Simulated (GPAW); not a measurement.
Here is a GPAW 26.7.0 calculation.

File run.py:

```python
from ase import Atoms
from ase.calculators.mixing import SumCalculator
from ase.filters import FrechetCellFilter
from ase.io import write
from ase.optimize import BFGS
from dftd3.ase import DFTD3
from gpaw import GPAW, PW, setup_paths

setup_paths.insert(0, '.')

atoms = Atoms(['In', 'In', 'In', 'As'],
              cell=[[4.671681, 0.0, 0.0],
                    [0.0, 4.671681, 0.0],
                    [0.0, 0.0, 4.671681]],
              scaled_positions=[[0.5, 0.5, 0.0],
                                [0.5, 0.0, 0.5],
                                [0.0, 0.5, 0.5],
                                [0.0, 0.0, 0.0]],
              pbc=True)

calc = GPAW(mode=PW(600),
            xc='PBEsol',
            kpts={'size': (6, 6, 6), 'gamma': True},
            occupations={'name': 'fermi-dirac', 'width': 0.05},
            nbands=36,
            convergence={'density': 1e-05, 'forces': 0.0001},
            maxiter=150,
            txt='gpaw.txt')
atoms.calc = SumCalculator([calc, DFTD3(method='pbesol', damping='d3zero')])
opt = BFGS(FrechetCellFilter(atoms), trajectory='relax.traj', logfile='-')
done = opt.run(fmax=0.02, steps=60)
calc.write('gs.gpw')
write('result.traj', atoms)
print('Converged:', done)
print('Cell:', atoms.cell.cellpar().round(4))
print('Volume:', round(atoms.get_volume(), 4))
print(atoms.get_scaled_positions().round(5))
```

Potentials or basis: PAW data sets generated in the run's folder for this functional, pw.

The run is started by

```console
$ gpaw-setup -f PBEsol As In
$ OMP_NUM_THREADS=1 python run.py
```

(1) Predict the dispersion energy per atom.

(2) Estimate the space group after relaxing (to 0.05 Å).

(3) Predict the relaxed cell.

(4) Estimate the relaxed volume.

Results:

(1) -0.185 eV.

(2) Pm-3m (No. 221).

(3) a = 4.542 Å, b = 4.542 Å, c = 4.542 Å, α = 90.00°, β = 90.00°, γ = 90.00°.

(4) 23.43 Å³/atom.

Caveat: the real-space grid changes only in steps as the cell moves; pairwise dispersion overbinds metals, which lowers pressure and volume.

Time and hardware: the PBEsol+D3 cell relaxation behind this (4 atoms in its input) took 2.7 min of wall time on one thread of Arm Neoverse V1. The host was shared with other jobs, which can slow a run.
